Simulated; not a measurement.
# Ca: scans of the energy surface, part 2 of 3

Aim: for Ca, disturb the structure and relax it again.

DFT PBE, scalar-relativistic, plane waves, PAW. Earlier steps stand in the parts before.

### Step 7. Relaxing from there


input.yaml

```yaml
crystal:
  lattice:
    - [-2.2319204615, 2.1859343213, 2.1710866717]
    - [2.2492143496, -2.1605811494, 2.1630273879]
    - [2.2225122352, 2.1511729231, -2.1457334998]
  atoms:
    - { symbol: Ca, position: [0.0, 0.0, 0.0] }
basis:
  ecutwfc: 420
kpoints:
  mp_grid: { grid: [12, 12, 12] }
hamiltonian:
  xc: pbe
scf:
  occupations: { method: gaussian, width: 0.15 }
output:
  forces: true
  stress: true
  eigenvalues: true
relax:
  adjacent_minimum: "off"
  f_tol: 0.01
  max_steps: 80
  cell: { stress_tol: 0.1 }
```

Command:

```bash
$ dft run input.yaml --threads 2 --pin off --max-ram 5120MiB --backend cpu --events-out ev --progress --plain --runs-dir out
```

The program printed:

```text
Warning: RAYON_NUM_THREADS=2 ignored (pool sized by the plan → 2); use --threads N
Engine: dft, aarch64-unknown-linux-gnu
Pseudopotentials: kind: paw
Pseudopotential: Ca, paw, valence charge 10, recommended cutoff 420 eV (normal), Ca.paw
Functional definition: PBE
  parameter kappa = 0.804
  parameter beta = 0.06672455060314922
  exchange = pbe_x(kappa = kappa, mu = beta*pi^2/3)
  correlation = pbe_c(beta = beta)
Crystal: 1 atoms, lattice volume = 42.026 Å³
Basis set: ecut = 420 eV, 821 PW (Γ), exchange–correlation on 54×54×54 points (8 copies of the dense FFT grid, shifted against one another)
Bands: 9, of which v1, the nominal top of the filled ones, is band 5 counted from 1 (4 counted from 0)
Symmetry: 2 space group operations
Space group: P-1 (ITA 2), of the structure as read, at distance tolerance 3.5e-5 Å
k-points: 868 of 1728
Non-local potential: Ca, projectors of the file, l = 0: 3, l = 1: 2, l = 2: 2
PAW form: soft (Blöchl's): semilocal exchange-correlation on the pseudo side does not see the compensation charge
PAW one-centre angular grid: Ca, 110 points (default); XC on 64 Gauss nodes
Initial density: superposition of atomic densities (neutral atoms: chi_scale 0, normalization atom), corrected by the library's trained network
Initial wavefunctions: pseudopotential atomic-orbital guess
Functional: x = pbe(κ = 0.804, μ = 0.2195149727645171), c = pbe(β = 0.06672455060314922)
SCF iter   1: F=—  HF=-1816.851698 eV  |F-HF|=—  |Δ(HF+E_count)|=         —  Δρ=1.09e-3  dr2=5.29e-4  ethr=1.77e-3  ⟨swp⟩=5.9  Hψ=64479  notcnv=0
preconditioner: auto → Kerker (q_TF=auto, 2.148 Å⁻¹)  [metal: Δε(μ)=0.001 eV  Ē_g=3.559 eV  σ=0.150 eV  W_gap=0.00  n_scr=12 (ndim 8)  ℏωp=8.1 eV  f_vac=0.000  D(μ)=1.68/eV (n_scr^D=12)]
SCF iter   2: F=—  HF=-1816.851740 eV  |F-HF|=—  |Δ(HF+E_count)|=   4.21e-5  Δρ=6.28e-4  dr2=1.85e-4  ethr=5.29e-6  ⟨swp⟩=2.5  Hψ=18560  notcnv=0
SCF iter   3: F=—  HF=-1816.851801 eV  |F-HF|=—  |Δ(HF+E_count)|=   6.05e-5  Δρ=1.61e-4  dr2=1.87e-5  ethr=1.85e-6  ⟨swp⟩=2.0  Hψ=9138  notcnv=0
SCF iter   4: F=—  HF=-1816.851801 eV  |F-HF|=—  |Δ(HF+E_count)|=   5.02e-7  Δρ=4.26e-5  dr2=5.10e-7  ethr=1.87e-7  ⟨swp⟩=1.9  Hψ=8790  notcnv=0
iter 5 did not close the SCF: its close was put off for the readings that it lacked (scf_convergence_deferred on its scf_iter line)
SCF iter   5: F=-1816.851802 eV  HF=-1816.851802 eV  |F-HF|=7.89e-9  |Δ(HF+E_count)|=   4.42e-7  Δρ=5.10e-6  dr2=1.13e-8  ethr=5.10e-9  ⟨swp⟩=2.0  Hψ=8895  notcnv=0
SCF iter   6: F=-1816.851802 eV  HF=-1816.851802 eV  |F-HF|=4.70e-10  |Δ(HF+E_count)|=   8.16e-9  Δρ=1.19e-6  dr2=4.25e-10  ethr=1.13e-10  ⟨swp⟩=1.1  Hψ=24284  notcnv=0
SCF 1 converged in 6 iterations: F = -1816.851802 eV  dr2 = 4.25e-10
relax step   1: F+E_penalty+E_count = -1816.85180151 eV  Δ(F+E_penalty+E_count) = +0.000e0 eV  max|allowed force component| = 0.000e0 eV/Å  Δτ_max = 0.0000 Å  P = +0.043 GPa  Ω = 42.026 Å³  (6 SCF iters, dr2 threshold 1.00e-7 eV, accepted)
Crystal: 1 atoms, lattice volume = 42.073 Å³
Basis set: ecut = 420 eV, 825 PW (Γ), exchange–correlation on 54×54×54 points (8 copies of the dense FFT grid, shifted against one another)
Initial density: handed on by an earlier stage of this run
Initial wavefunctions: those handed on with the density
iter 1 solved again at ethr=1.53e-7 eV; its pass at ethr=3.10e-3 eV (dr2=1.53e-5 eV) is discarded
SCF iter   1: F=—  HF=-1816.851997 eV  |F-HF|=—  |Δ(HF+E_count)|=         —  Δρ=7.44e-5  dr2=2.45e-6  ethr=1.53e-7  ⟨swp⟩=3.6  Hψ=68362  notcnv=0
preconditioner: auto → Kerker (q_TF=auto, 2.147 Å⁻¹)  [metal: Δε(μ)=0.001 eV  Ē_g=3.549 eV  σ=0.150 eV  W_gap=0.00  n_scr=12 (ndim 8)  ℏωp=8.1 eV  f_vac=0.000  D(μ)=1.69/eV (n_scr^D=12)]
SCF iter   2: F=—  HF=-1816.851998 eV  |F-HF|=—  |Δ(HF+E_count)|=   1.08e-6  Δρ=5.09e-5  dr2=1.34e-6  ethr=2.45e-8  ⟨swp⟩=1.0  Hψ=7812  notcnv=0
SCF iter   3: F=-1816.851999 eV  HF=-1816.851999 eV  |F-HF|=6.04e-9  |Δ(HF+E_count)|=   5.64e-7  Δρ=1.07e-5  dr2=9.95e-8  ethr=1.00e-9  ⟨swp⟩=3.0  Hψ=29000  notcnv=0
SCF 2 converged in 3 iterations: F = -1816.851999 eV  dr2 = 9.95e-8
relax step   2: F+E_penalty+E_count = -1816.85199886 eV  Δ(F+E_penalty+E_count) = -1.974e-4 eV  max|allowed force component| = 0.000e0 eV/Å  Δτ_max = 0.0000 Å  P = +0.025 GPa  Ω = 42.073 Å³  energy of the carried Pulay correction = -1.798e-6 eV  (3 SCF iters, dr2 threshold 1.00e-7 eV, accepted)
Crystal: 1 atoms, lattice volume = 42.138 Å³
Basis set: ecut = 420 eV, 831 PW (Γ), exchange–correlation on 54×54×54 points (8 copies of the dense FFT grid, shifted against one another)
iter 1 solved again at ethr=2.68e-7 eV; its pass at ethr=3.10e-3 eV (dr2=2.68e-5 eV) is discarded
SCF iter   1: F=—  HF=-1816.852210 eV  |F-HF|=—  |Δ(HF+E_count)|=         —  Δρ=1.95e-4  dr2=1.91e-5  ethr=2.68e-7  ⟨swp⟩=2.7  Hψ=70640  notcnv=0
preconditioner: auto → Kerker (q_TF=auto, 2.147 Å⁻¹)  [metal: Δε(μ)=0.008 eV  Ē_g=3.540 eV  σ=0.150 eV  W_gap=0.03  n_scr=12 (ndim 8)  ℏωp=8.1 eV  f_vac=0.000  D(μ)=1.69/eV (n_scr^D=12)]
SCF iter   2: F=—  HF=-1816.852215 eV  |F-HF|=—  |Δ(HF+E_count)|=   4.78e-6  Δρ=1.35e-4  dr2=1.06e-5  ethr=1.91e-7  ⟨swp⟩=1.0  Hψ=7812  notcnv=0
SCF iter   3: F=—  HF=-1816.852219 eV  |F-HF|=—  |Δ(HF+E_count)|=   3.46e-6  Δρ=3.13e-5  dr2=8.51e-7  ethr=1.06e-7  ⟨swp⟩=1.0  Hψ=7845  notcnv=0
SCF iter   4: F=-1816.852219 eV  HF=-1816.852219 eV  |F-HF|=1.28e-9  |Δ(HF+E_count)|=   6.39e-9  Δρ=2.49e-6  dr2=2.13e-9  ethr=6.76e-10  ⟨swp⟩=3.1  Hψ=28605  notcnv=0
SCF 3 converged in 4 iterations: F = -1816.852219 eV  dr2 = 2.13e-9
relax step   3: F+E_penalty+E_count = -1816.85221852 eV  Δ(F+E_penalty+E_count) = -2.197e-4 eV  max|allowed force component| = 0.000e0 eV/Å  Δτ_max = 0.0000 Å  P = -0.002 GPa  Ω = 42.138 Å³  energy of the carried Pulay correction = -4.327e-6 eV  (4 SCF iters, dr2 threshold 6.76e-8 eV, accepted)
[... from here on, the SCF cycles and remarks between the steps are left out ...]
relax step   4: F+E_penalty+E_count = -1816.85224529 eV  Δ(F+E_penalty+E_count) = -2.676e-5 eV  max|allowed force component| = 0.000e0 eV/Å  Δτ_max = 0.0000 Å  P = -0.004 GPa  Ω = 42.142 Å³  energy of the carried Pulay correction = -4.472e-6 eV  (5 SCF iters, accepted)
relax step   5: F+E_penalty+E_count = -1816.85285907 eV  Δ(F+E_penalty+E_count) = -6.138e-4 eV  max|allowed force component| = 0.000e0 eV/Å  Δτ_max = 0.0000 Å  P = -0.009 GPa  Ω = 42.157 Å³  energy of the carried Pulay correction = -5.026e-6 eV  (7 SCF iters, accepted)
relax step   6: F+E_penalty+E_count = -1816.85511144 eV  Δ(F+E_penalty+E_count) = -2.252e-3 eV  max|allowed force component| = 0.000e0 eV/Å  Δτ_max = 0.0000 Å  P = +0.018 GPa  Ω = 42.091 Å³  energy of the carried Pulay correction = -2.471e-6 eV  (5 SCF iters, dr2 threshold 1.00e-7 eV, accepted)
relax step   7: F+E_penalty+E_count = -1816.85888027 eV  Δ(F+E_penalty+E_count) = -3.769e-3 eV  max|allowed force component| = 0.000e0 eV/Å  Δτ_max = 0.0000 Å  P = +0.061 GPa  Ω = 41.975 Å³  energy of the carried Pulay correction = +2.048e-6 eV  (5 SCF iters, dr2 threshold 1.00e-7 eV, accepted)
relax step   8: F+E_penalty+E_count = -1816.86180618 eV  Δ(F+E_penalty+E_count) = -2.926e-3 eV  max|allowed force component| = 0.000e0 eV/Å  Δτ_max = 0.0000 Å  P = +0.096 GPa  Ω = 41.831 Å³  energy of the carried Pulay correction = +7.678e-6 eV  (4 SCF iters, dr2 threshold 1.00e-7 eV, accepted)
relax step   9: F+E_penalty+E_count = -1816.85853525 eV  Δ(F+E_penalty+E_count) = +3.271e-3 eV  max|allowed force component| = 0.000e0 eV/Å  Δτ_max = 0.0000 Å  P = -0.403 GPa  Ω = 43.006 Å³  energy of the carried Pulay correction = -3.825e-5 eV  (5 SCF iters, dr2 threshold 1.00e-7 eV, rejected (line search))
relax step  10: F+E_penalty+E_count = -1816.86431331 eV  Δ(F+E_penalty+E_count) = -2.507e-3 eV  max|allowed force component| = 0.000e0 eV/Å  Δτ_max = 0.0000 Å  P = -0.001 GPa  Ω = 42.037 Å³  energy of the carried Pulay correction = -5.288e-7 eV  (6 SCF iters, accepted)
relax step  11: F+E_penalty+E_count = -1816.86450472 eV  Δ(F+E_penalty+E_count) = -1.914e-4 eV  max|allowed force component| = 0.000e0 eV/Å  Δτ_max = 0.0000 Å  P = +0.001 GPa  Ω = 42.024 Å³  energy of the carried Pulay correction = -5.716e-8 eV  (3 SCF iters, dr2 threshold 3.63e-8 eV, accepted)
relax step  12: F+E_penalty+E_count = -1816.86608158 eV  Δ(F+E_penalty+E_count) = -1.577e-3 eV  max|allowed force component| = 0.000e0 eV/Å  Δτ_max = 0.0000 Å  P = +0.066 GPa  Ω = 42.024 Å³  stress off target by 2.03e-1 GPa  SCF on the basis re-selected at this cell (its energy is not comparable with the rows above)  (5 SCF iters)
relax step  13: F+E_penalty+E_count = -1816.86665818 eV  Δ(F+E_penalty+E_count) = -5.766e-4 eV  max|allowed force component| = 0.000e0 eV/Å  Δτ_max = 0.0000 Å  P = +0.019 GPa  Ω = 42.143 Å³  energy of the carried Pulay correction = -4.600e-6 eV  (3 SCF iters, dr2 threshold 1.00e-7 eV, accepted)
relax step  14: F+E_penalty+E_count = -1816.86689420 eV  Δ(F+E_penalty+E_count) = -2.360e-4 eV  max|allowed force component| = 0.000e0 eV/Å  Δτ_max = 0.0000 Å  P = +0.026 GPa  Ω = 42.128 Å³  energy of the carried Pulay correction = -3.846e-6 eV  (4 SCF iters, dr2 threshold 2.63e-8 eV, accepted)
relax step  15: F+E_penalty+E_count = -1816.86692737 eV  Δ(F+E_penalty+E_count) = -3.317e-5 eV  max|allowed force component| = 0.000e0 eV/Å  Δτ_max = 0.0000 Å  P = +0.004 GPa  Ω = 42.182 Å³  energy of the carried Pulay correction = -6.029e-6 eV  (4 SCF iters, accepted)
iter 1 solved again at ethr=4.18e-8 eV; its pass at ethr=3.10e-3 eV (dr2=4.18e-6 eV) is discarded
SCF iter   1: F=—  HF=-1816.866933 eV  |F-HF|=—  |Δ(HF+E_count)|=         —  Δρ=1.93e-5  dr2=1.58e-8  ethr=4.18e-8  ⟨swp⟩=3.3  Hψ=89038  notcnv=0
SCF iter   2: F=—  HF=-1816.866934 eV  |F-HF|=—  |Δ(HF+E_count)|=   1.50e-6  Δρ=9.61e-6  dr2=3.87e-9  ethr=1.58e-10  ⟨swp⟩=1.8  Hψ=9713  notcnv=0
SCF iter   3: F=-1816.866934 eV  HF=-1816.866934 eV  |F-HF|=3.18e-12  |Δ(HF+E_count)|=   3.50e-8  Δρ=2.67e-7  dr2=1.81e-11  ethr=1.00e-12  ⟨swp⟩=3.3  Hψ=36235  notcnv=0
SCF 16 converged in 3 iterations: F = -1816.866934 eV  dr2 = 1.81e-11
relax step  16: F+E_penalty+E_count = -1816.86693409 eV  Δ(F+E_penalty+E_count) = -6.717e-6 eV  max|allowed force component| = 0.000e0 eV/Å  Δτ_max = 0.0000 Å  P = +0.004 GPa  Ω = 42.182 Å³  stress off target by 9.64e-3 GPa  SCF on the basis re-selected at this cell (its energy is not comparable with the rows above)  (3 SCF iters)
basis re-selected at this cell: Δ(F+E_penalty+E_count) = -6.717e-6 eV, ΔP = -0.000 GPa vs the last step (what re-selecting the basis moved, of the pressure what is left beyond the Pulay correction that the steps carried, after the strain that the cell walked since its last selection, with what the two solves' SCF thresholds leave and, on support functions, any second-order correction that the steps lacked; it is no measure of the basis error at this ecutwfc). This SCF's stress stands 9.64e-3 GPa from its target on what of the cell is left free (relax.cell.stress_tol is 1.00e-1 GPa) and its largest allowed force component is 0.00e0 eV/Å (relax.f_tol is 1.00e-2 eV/Å): within both
SCF converged after 3 iterations
Free energy (F): -1816.866934 eV
Harris-Foulkes:  -1816.866934 eV  (|F-HF|=3.18e-12)
Internal energy: -1816.850398 eV  (E = F + TS)
E sigma→0 (E₀):  -1816.858666 eV
Entropy (-TS):   -0.016536 eV (-16.536 meV/atom)
Fermi energy:    4.946120 eV
--- Per-component energies (eV) ---
  E_band       = -175.209252
  E_kinetic    = 275.518006
  E_local      = -848.485307  (includes V_loc(G=0)·N_el)
  E_nonlocal   = 63.654941
  E_hartree    = 283.972430
  E_xc         = -135.888346
  E_vxc        = -169.375514  (∫ρ·V_xc dr)
  E_paw        = -858.241747  (= ΣΔE_a)
  E_vpaw       = -64.466357  (= ΣTr[D̂ρ^β])
  E_aug_tail   = -0.000006  (compensation charges beyond the density's cutoff)
  E_ewald      = -597.380369
  E_smearing   = -0.016536  (= −TS)
  E_closure    = 0.000000  (closes the sum)
  Σ components = -1816.866934   (vs F -1816.866934, Δ=0.00e0)
--- Forces (eV/Å), atoms counted from 1 ---
  atom   1  Ca     0.00000000     0.00000000     0.00000000
  max |Σ_I F_I| component: 0.00e0 eV/Å
--- Stress (GPa, compression-positive) ---
        0.007761      -0.001559       0.003896
       -0.001559       0.001469       0.004660
        0.003896       0.004660       0.001277
  P = ⅓ Tr σ = 0.0035 GPa (0.035 kbar)
--- Band table (eV; the first three rows and the last of 868) ---
  k-point 0: bands = ["-37.0787", "-17.9950", "-17.9949", "-17.9949", "0.9244", "7.2783", "7.2850", "7.2865", "8.3469"]
  k-point 1: bands = ["-37.0777", "-18.0043", "-17.9963", "-17.9962", "1.0430", "7.1550", "7.3261", "7.3304", "8.3084"]
  k-point 2: bands = ["-37.0753", "-18.0299", "-17.9998", "-17.9997", "1.3907", "6.8201", "7.4134", "7.4185", "8.2586"]
  k-point 867: bands = ["-37.0606", "-18.1249", "-18.0458", "-18.0455", "4.4963", "5.5239", "5.9182", "9.0295", "9.2159"]
--- Relaxed structure (14 steps of the walk, 13 accepted, 2 SCFs on fresh bases) ---
  F+E_penalty+E_count = -1816.86693409 eV   max|allowed force component| = 0.000e0 eV/Å   (the final SCF, on the basis selected at the relaxed cell)
  cell:  # Å, volume = 42.1824 Å³
    - [-2.7606082006933486, 1.9517356884327373, 1.9550825917756431]
    - [2.762612655007247, -1.9546464183488392, 1.9536183124455926]
    - [2.7594243696296954, 1.9569395823399718, -1.9579948093732122]
  atoms:
    - { symbol: Ca, position: [0.0, 0.0, 0.0] }
```

Run time: 1.9 min. Hardware: 2 threads of Arm Neoverse V2, shared host; peak memory 0.7 GiB.

Step by step:

| step | E - E(step 1) (eV/cell) | largest force component (eV/Å) | pressure (GPa) | volume (Å³) |
| --- | --- | --- | --- | --- |
| 1 | 0.0000 | 0.0000 | 0.04 | 42.03 |
| 2 | -0.0002 | 0.0000 | 0.02 | 42.07 |
| 3 | -0.0004 | 0.0000 | 0.00 | 42.14 |
| 4 | -0.0004 | 0.0000 | 0.00 | 42.14 |
| 5 | -0.0011 | 0.0000 | -0.01 | 42.16 |
| 6 | -0.0033 | 0.0000 | 0.02 | 42.09 |
| 7 | -0.0071 | 0.0000 | 0.06 | 41.98 |
| 8 | -0.0100 | 0.0000 | 0.10 | 41.83 |
| 9 | -0.0067 | 0.0000 | -0.40 | 43.01 |
| 10 | -0.0125 | 0.0000 | 0.00 | 42.04 |
| 11 | -0.0127 | 0.0000 | 0.00 | 42.02 |
| 12 | -0.0143 | 0.0000 | 0.07 | 42.02 |
| 13 | -0.0149 | 0.0000 | 0.02 | 42.14 |
| 14 | -0.0151 | 0.0000 | 0.03 | 42.13 |
| 15 | -0.0151 | 0.0000 | 0.00 | 42.18 |
| 16 | -0.0151 | 0.0000 | 0.00 | 42.18 |

Step 1 is the start. Steps 12, 16 each repeat the geometry before them on a plane-wave basis chosen anew, so the energy can jump there without any move. Step 9 was tried and not accepted.

|  | before | after | change |
| --- | --- | --- | --- |
| a (Å) | 3.804 | 3.905 | +2.7 % |
| b (Å) | 3.795 | 3.908 | +3.0 % |
| c (Å) | 3.764 | 3.909 | +3.8 % |
| α (°) | 107.47 | 90.10 | -16.2 % |
| β (°) | 110.08 | 119.97 | +9.0 % |
| γ (°) | 110.46 | 119.96 | +8.6 % |
| volume (Å³/atom) | 42.03 | 42.18 | +0.4 % |
| shortest distance (Å) | 3.764 | 3.905 | +3.7 % |
| space group (0.01 Å) | P-1 | Fm-3m | changed |

### Step 8. Variant: mp_grid.grid [8, 8, 8], preconditioner local_kerker, chi_scale 0.1

input.yaml

```yaml
crystal:
  lattice:
    - [-2.7606082007, 1.9517356884, 1.9550825918]
    - [2.762612655, -1.9546464183, 1.9536183124]
    - [2.7594243696, 1.9569395823, -1.9579948094]
  atoms:
    - { symbol: Ca, position: [0.0, 0.0, 0.0] }
basis:
  ecutwfc: 420
kpoints:
  mp_grid: { grid: [8, 8, 8] }
hamiltonian:
  xc: pbe
scf:
  occupations: { method: gaussian, width: 0.15 }
  mixing: { preconditioner: local_kerker }
  initial_density: { chi_scale: 0.1 }
output:
  forces: true
  eigenvalues: true
  stress: true
```

Command:

```bash
$ dft run input.yaml --threads 2 --pin off --max-ram 5120MiB --backend cpu --events-out ev --progress --plain --runs-dir out
```

The program printed, cut to the lines that bear on the results:

```text
Warning: RAYON_NUM_THREADS=2 ignored (pool sized by the plan → 2); use --threads N
[...]
[... 3 set-up lines as earlier in the session ...]
[...]
Crystal: 1 atoms, lattice volume = 42.182 Å³
Basis set: ecut = 420 eV, 869 PW (Γ), exchange–correlation on 54×54×54 points (8 copies of the dense FFT grid, shifted against one another)
[...]
Fermi energy:    4.911997 eV
[...]
--- Forces (eV/Å), atoms counted from 1 ---
  atom   1  Ca     0.00000000     0.00000000     0.00000000
[...]
--- Stress (GPa, compression-positive) ---
        0.005751      -0.001669       0.004147
       -0.001669      -0.000767       0.004837
        0.004147       0.004837      -0.000962
  P = ⅓ Tr σ = 0.0013 GPa (0.013 kbar)
--- Band table (eV; the first three rows and the last of 260) ---
  k-point 0: bands = ["-37.0746", "-17.9911", "-17.9910", "-17.9910", "0.9245", "7.2806", "7.2872", "7.2888", "8.3497"]
[...]
```

Wall time 2.8 s (2 threads of Arm Neoverse V2, shared host); peak memory 0.34 GiB.

| run | ending | energy change | pressure (GPa) | gap (eV) | force (eV/Å) | cycles | time |
| --- | --- | --- | --- | --- | --- | --- | --- |
| step 7 | converged | 0 | 0.0 | 0.00 | 0.00 | - | 1.9 min |
| variant | converged | -0.9 meV/atom | 0.0 | 0.00 | 0.00 | 6 | 2.8 s |

Changing the k-point mesh, mixing and start moves the energy by -0.9 meV/atom. Sampling errors of the energy have no fixed sign.

### Step 9. The disturbance

Cell sheared at random, sigma 0.06. Displacements in the unstrained cell, with the mean shift removed:

| atom | ux (Å) | uy (Å) | uz (Å) |
| --- | --- | --- | --- |
| Ca1 | 0.000 | 0.000 | 0.000 |

Strain (xx, yy, zz, yz, xz, xy; engineering shear): (0.0538, 0.0100, -0.0638, -0.0083, 0.0356, -0.0015).

### Step 10. The disturbed cell, one point

input.yaml

```yaml
crystal:
  lattice:
    - [-2.2710422969, 2.2048829352, 2.0025819322]
    - [2.3489489262, -2.2231632393, 2.0987688656]
    - [2.2678221436, 2.219943086, -2.0208622363]
  atoms:
    - { symbol: Ca, position: [0.0, 0.0, 0.0] }
basis:
  ecutwfc: 420
kpoints:
  mp_grid: { grid: [12, 12, 12] }
hamiltonian:
  xc: pbe
scf:
  occupations: { method: gaussian, width: 0.15 }
output:
  forces: true
  stress: true
  eigenvalues: true
```

Command:

```bash
$ dft run input.yaml --threads 2 --pin off --max-ram 5120MiB --backend cpu --events-out ev --progress --plain --runs-dir out
```

The program printed, cut to the lines that bear on the results:

```text
Warning: RAYON_NUM_THREADS=2 ignored (pool sized by the plan → 2); use --threads N
[...]
[... 3 set-up lines as earlier in the session ...]
[...]
Crystal: 1 atoms, lattice volume = 41.878 Å³
Basis set: ecut = 420 eV, 841 PW (Γ), exchange–correlation on 54×54×54 points (8 copies of the dense FFT grid, shifted against one another)
[...]
Fermi energy:    5.038442 eV
[...]
--- Forces (eV/Å), atoms counted from 1 ---
  atom   1  Ca     0.00000000     0.00000000     0.00000000
[...]
--- Stress (GPa, compression-positive) ---
        0.110223       0.007659      -0.459130
        0.007659      -0.105144       0.114423
       -0.459130       0.114423       0.313962
  P = ⅓ Tr σ = 0.1063 GPa (1.063 kbar)
--- Band table (eV; the first three rows and the last of 868) ---
  k-point 0: bands = ["-37.0135", "-17.9364", "-17.9244", "-17.9201", "0.9667", "7.0445", "7.4304", "7.6332", "8.0777"]
[...]
```

It took 5.9 s on 2 threads of Arm Neoverse V2, shared host; peak memory 0.57 GiB.

### Step 11. A run with other settings

input.yaml: that of step 10 with these lines changed.

```diff
@@ -15,5 +15,7 @@
   occupations: { method: gaussian, width: 0.15 }
+  convergence: { dr2_threshold: 1.0e-16 }
+  max_iter: 60
 output:
   forces: true
+  eigenvalues: true
   stress: true
-  eigenvalues: true
```

Command:

```bash
$ dft run input.yaml --threads 2 --pin off --max-ram 5120MiB --backend cpu --events-out ev --progress --plain --runs-dir out
```

The program printed, cut to the lines that bear on the results:

```text
Warning: RAYON_NUM_THREADS=2 ignored (pool sized by the plan → 2); use --threads N
[...]
[... 3 set-up lines as earlier in the session ...]
[...]
Crystal: 1 atoms, lattice volume = 41.878 Å³
Basis set: ecut = 420 eV, 841 PW (Γ), exchange–correlation on 54×54×54 points (8 copies of the dense FFT grid, shifted against one another)
[...]
Fermi energy:    5.038435 eV
[...]
--- Forces (eV/Å), atoms counted from 1 ---
  atom   1  Ca     0.00000000     0.00000000     0.00000000
[...]
--- Stress (GPa, compression-positive) ---
        0.110204       0.007659      -0.459118
        0.007659      -0.105149       0.114420
       -0.459118       0.114420       0.313961
  P = ⅓ Tr σ = 0.1063 GPa (1.063 kbar)
--- Band table (eV; the first three rows and the last of 868) ---
  k-point 0: bands = ["-37.0135", "-17.9364", "-17.9245", "-17.9202", "0.9667", "7.0445", "7.4303", "7.6332", "8.0777"]
[...]
```

Wall time 8.1 s (2 threads of Arm Neoverse V2, shared host); peak memory 0.57 GiB.

### Step 12. A look at that input

The program finished normally. Convergence says nothing about whether the input makes sense.

In the input, scf.convergence.dr2_threshold is 1.0e-16. The risk: threshold needlessly tight. No harm here: the energy lies within 1 meV an atom of the sound run's.

To undo it: delete scf.convergence.dr2_threshold (the default then holds).

| run | ending | energy change | pressure (GPa) | gap (eV) | force (eV/Å) | cycles | time |
| --- | --- | --- | --- | --- | --- | --- | --- |
| step 10 | converged | 0 | 0.1 | 0.00 | 0.00 | 6 | 5.9 s |
| altered | converged | 0.0 meV/atom | 0.1 | 0.00 | 0.00 | 12 | 8.1 s |

The changed convergence setting doesn't alter the result here (within 0.5 meV/atom). Cost: 12 SCF cycles against 6.

[end of part 2 of 3]
